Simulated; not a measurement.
# ZrS: the cost of one run

Program: an electronic-structure code. Level of theory: DFT PBE, scalar-relativistic, plane waves, PAW. These are calculated values, not measurements.

The COD entry's cell or inner coordinates are ideal or old and differ from later refinements, so a difference from it is no clean test against experiment.

## (1) The starting structure

Symmetry: Fm-3m, No. 225, cubic system. Conventional cell: a = 5.229 Å, b = 5.229 Å, c = 5.229 Å, α = 90.00°, β = 90.00°, γ = 90.00°. Around Zr (site symmetry m-3m) lie 6 S at 2.61 Å. S (site symmetry m-3m) is surrounded by 6 Zr at 2.61 Å.

Coordinates:

```
CELL_PARAMETERS angstrom
0.00000 2.61449 2.61449
2.61449 0.00000 2.61449
2.61449 2.61449 0.00000
ATOMIC_POSITIONS crystal
Zr 0.00000 0.00000 0.00000
S 0.50000 0.50000 0.50000
```

It is the result of an earlier relaxation at this level (volume 17.87 Å³/atom; gap on the mesh: none (metal)).

## (2) What is varied

The energy is mapped over a normal mode and a strain (zone-centre modes of the cell shown) (x along [1 0 0], y along [0 1 0], z along [0 0 1] of the conventional cell).

First coordinate, amplitude of mode 4 (240 cm⁻¹), largest displacement in the unstrained cell: 7 values from −0.181 Å. Second coordinate, normal strain along x: 7 values from −7.00 %.

Nothing else is relaxed (the pattern is fixed in fractional coordinates). Energies count from the relaxed high-symmetry cell. Points are written as (first, second).

The modes come from a phonon run on the reference cell, made beforehand.

Displacement patterns for an amplitude of 1 (Å):

```
atom      x1     y1     z1
 Zr1  -0.351  0.000  0.000
  S2   1.000  0.000  0.000
```

## (3) Grid point (−0.181 Å, −7.00 %)

input.yaml reads:

```yaml
crystal:
  lattice:
    - [0.0, 2.6144917853, 2.6144917853]
    - [2.4314773603, 0.0, 2.6144917853]
    - [2.4314773603, 2.6144917853, 0.0]
  atoms:
    - { symbol: Zr, position: [-0.0121652339, 0.0121652339, 0.0121652339] }
    - { symbol: S, position: [0.5346147578, 0.4653852422, 0.4653852422] }
basis:
  ecutwfc: 420
kpoints:
  mp_grid: { grid: [14, 14, 14] }
hamiltonian:
  xc: pbe
  pseudopotentials: { kind: paw, paw: { folder: soft_1 } }
scf:
  occupations: { method: gaussian, width: 0.15 }
output:
  forces: true
  stress: true
  eigenvalues: true
```

Started as:

```console
$ dft run input.yaml --threads 1 --pin off --max-ram 2048MiB --backend cpu --events-out ev --progress --plain --runs-dir out
```

**Question.** How long does this run take on 1 thread of Arm Neoverse N1, shared host, and how much memory does it need?

About 25 s, with a peak of 0.41 GiB.
